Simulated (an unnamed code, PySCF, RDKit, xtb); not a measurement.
# AuS: a search for the lowest isomer, part 2 of 2

Only the formula AuS is given (odd number of electrons). Aim: find the structure of lowest free energy at 298.15 K, then its properties.

xtb, the unnamed code and PySCF; isolated molecules. The steps go on from the part before.

### Step 15. The anion at the same geometry (PBE0/def2-TZVPD)

File input.yaml:

```yaml
crystal:
  periodic: [false, false, false]
  atoms:
    - symbol: Au
      position_ang: [0.000000, 0.000000, -1.120417]
    - symbol: S
      position_ang: [0.000000, 0.000000, 1.120417]
basis:
  gaussian: {orbitals: def2-TZVPD}
total_charge: -1
hamiltonian: {xc: {name: PBE0}}
scf: {lower_state_search: "off"}
```

Started as:

```bash
$ dft run input.yaml --threads 1 --pin off --max-ram 2610MiB --events-out events.jsonl --progress --plain --runs-dir runs
```

Log, shortened:

```text
Warning: RAYON_NUM_THREADS=1 ignored (pool sized by the plan → 1); use --threads N
Functional definition: PBE0
  name "PBE0"
[...]
726 factors; their error is unknown
[...]
mean field -14526.88028669 eV, -533.8530038627 hartree, gradient 2.0e-6 eV, S^2 0.000000; 0 other end points of the search recorded, 0 dependent functions left out
reference -14526.88031092 eV, -533.8530047531 hartree; 18, 18 occupied and 71, 71 virtual orbitals, 726 factors
Total energy: -14526.88031092 eV, -533.8530047531 hartree
Checks for a lower state left out: stability, starts, cluster_reference, orbital_swaps, neighbouring_geometries, increment
```

Wall time 1.1 s (1 thread of Intel Xeon Platinum 8259CL at 2.50GHz (Skylake/Cascade Lake), shared host).

Parent less the species with the added electron: 2.29 eV.

### Step 16. Polarisability (PBE0/def2-SVPD)

File calc.py:

```python
# [S][Au]
import numpy
from pyscf import gto, dft
from pyscf.prop.polarizability import uks

mol = gto.Mole()
mol.atom = '''
Au   0.000000   0.000000  -1.120417
S    0.000000   0.000000   1.120417
'''
mol.basis = 'def2-svpd'
mol.spin = 1
mol.charge = 0
mol.ecp = {'Au': 'def2-svp'}
mol.max_memory = 1860
mol.verbose = 3
mol.build()

mf = dft.UKS(mol, xc='pbe0')
mf = mf.density_fit(auxbasis='def2-universal-jkfit')
mf.max_cycle = 100
mf.grids.level = 3
mf.kernel()
if not mf.converged:
    mf = mf.newton().run(mf.mo_coeff, mf.mo_occ)

e_tot = mf.e_tot
print(f'total energy: {e_tot:.8f} hartree')
pol = uks.Polarizability(mf)
alpha = pol.polarizability()
print('isotropic polarizability %.4f bohr^3' % (numpy.trace(alpha) / 3))
alpha_w = pol.polarizability_with_freq(freq=0.0773)
```

Started as:

```bash
$ OMP_NUM_THREADS=1 python calc.py
```

Log:

```text
WARN: HOMO -0.614224073025474 >= LUMO -0.614224073025474

converged SCF energy = -533.62808349306  <S^2> = 0.7558549  2S+1 = 2.0058464
total energy: -533.62808349 hartree
isotropic polarizability 53.0295 bohr^3
```

### Step 17. The quartet at the same geometry (PBE0/def2-TZVPD)

File input.yaml:

```yaml
crystal:
  periodic: [false, false, false]
  atoms:
    - {symbol: Au, position_ang: [0.000000, 0.000000, -1.120417]}
    - {symbol: S, position_ang: [0.000000, 0.000000, 1.120417]}
basis:
  gaussian:
    orbitals: def2-TZVPD
magnetization:
  spin_polarized: true
  initial_magnetization: 3
hamiltonian:
  xc: {name: PBE0}
```

Started as:

```bash
$ dft run input.yaml --threads 1 --pin off --max-ram 2610MiB --events-out events.jsonl --progress --plain --runs-dir runs
```

Log, shortened:

```text
Warning: RAYON_NUM_THREADS=1 ignored (pool sized by the plan → 1); use --threads N
[... 7 set-up lines as earlier in the session ...]
726 factors; their error is unknown
mean field evaluation 1: about -14522.6276 eV, gradient 9.4e0 eV
mean field evaluation 2: about -14521.3031 eV, gradient 2.1e1 eV
mean field evaluation 4: about -14523.1000 eV, gradient 1.0e0 eV
mean field evaluation 8: about -14523.1751 eV, gradient 5.9e-2 eV
mean field evaluation 16: about -14523.1751 eV, gradient 5.6e-5 eV
mean field -14523.17512596 eV, -533.7168417175 hartree, gradient 5.6e-5 eV, S^2 3.764306; 1 other end points of the search recorded, 0 dependent functions left out
reference -14523.17515983 eV, -533.7168429621 hartree; 19, 16 occupied and 70, 73 virtual orbitals, 726 factors
Total energy: -14523.17515983 eV, -533.7168429621 hartree
```

It took 3.6 s on 1 thread of Intel Xeon Platinum 8259CL at 2.50GHz (Skylake/Cascade Lake), shared host.

It lies 1.42 eV above the doublet.

### Step 18. Stability of the SCF solution (PBE0/def2-SVP)

File mol.xyz:

```xyz
2

Au     0.000000     0.000000    -1.120417
S      0.000000     0.000000     1.120417
```

File job.py:

```python
from pyscf import gto, dft

mol = gto.M(
    atom='mol.xyz',
    basis='def2-svp',
    verbose=3,
    ecp={'Au': 'def2-svp'},
    spin=1,
    max_memory=1860,
)

ks = dft.UKS(mol, xc='pbe0')
ks = ks.density_fit(auxbasis='def2-universal-jkfit')
ks.max_cycle = 100
ks.grids.level = 3
ks.kernel()
if not ks.converged:
    ks = ks.newton().run(ks.mo_coeff, ks.mo_occ)

energy = ks.e_tot
print(f'total energy: {energy:.8f} hartree')
mo_i, mo_e, stable_i, stable_e = ks.stability(internal=True, external=True, return_status=True)
print('stable: internal', stable_i, 'external', stable_e)
```

Started as:

```bash
$ OMP_NUM_THREADS=1 python job.py
```

Log:

```text
WARN: HOMO -0.609188392030141 >= LUMO -0.609188392030141

converged SCF energy = -533.623069733034  <S^2> = 0.75531675  2S+1 = 2.0053097
total energy: -533.62306973 hartree
<class 'pyscf.df.df_jk.DFUKS'> wavefunction is stable in the internal stability analysis
<class 'pyscf.df.df_jk.DFUKS'> wavefunction is stable in the real -> complex stability analysis
<class 'pyscf.df.df_jk.DFUKS'> wavefunction has an UHF/UKS -> GHF/GKS instability
stable: internal True external False
```

The stability test raises a flag; for an open shell a flag towards a general spinor solution can be the free rotation of the spin.

### Step 19. Summary of results

The summary covers parts 1 to 2.

| quantity | value |
| --- | --- |
| lowest structure found | [S][Au], doublet, C∞v |
| funnel | 3 starts, 1 minima at GFN2-xTB, 1 screening runs, 1 relaxed, 1 ranked |
| harmonic wavenumbers, lowest and highest (B3LYP-D3(BJ)/def2-SVP) | 360 and 360 cm⁻¹ |
| rotational constants, same geometry | 0.1218 cm⁻¹ |
| dipole moment (PBE0/def2-TZVPD) | 2.85 D |
| HOMO energy (highest over α and β) (PBE0/def2-TZVPD) | -6.68 eV |
| LUMO energy (lowest over α and β) (PBE0/def2-TZVPD) | -4.06 eV |
| lowest excitation (TD-B3LYP/def2-SVPD) | 0.08 eV (f = 0.000) |
| vertical ionisation energy (to the singlet cation) | 10.40 eV |
| vertical electron affinity | 2.29 eV |
| vertical quartet less doublet | +1.42 eV |

The search ends on `[S][Au]`. Spin-orbit coupling, which matters for elements this heavy, is left out. Measured dipole moment: 2.22 D (Liu, Meijer, Perez-Rios, Phys. Chem. Chem. Phys. 22 (2020) 24191); the calculated dipole moment, 2.85 D, differs by +0.63 D. So large a miss can be the level of theory's own, or it may mean another phase, state or a wrong row. The lowest root, under 0.4 eV, can be the other component of a degenerate ground state rather than an excitation. The stability test raises a flag; for an open shell a flag towards a general spinor solution can be the free rotation of the spin. Two atoms have one connectivity; only another electronic state could lie lower.
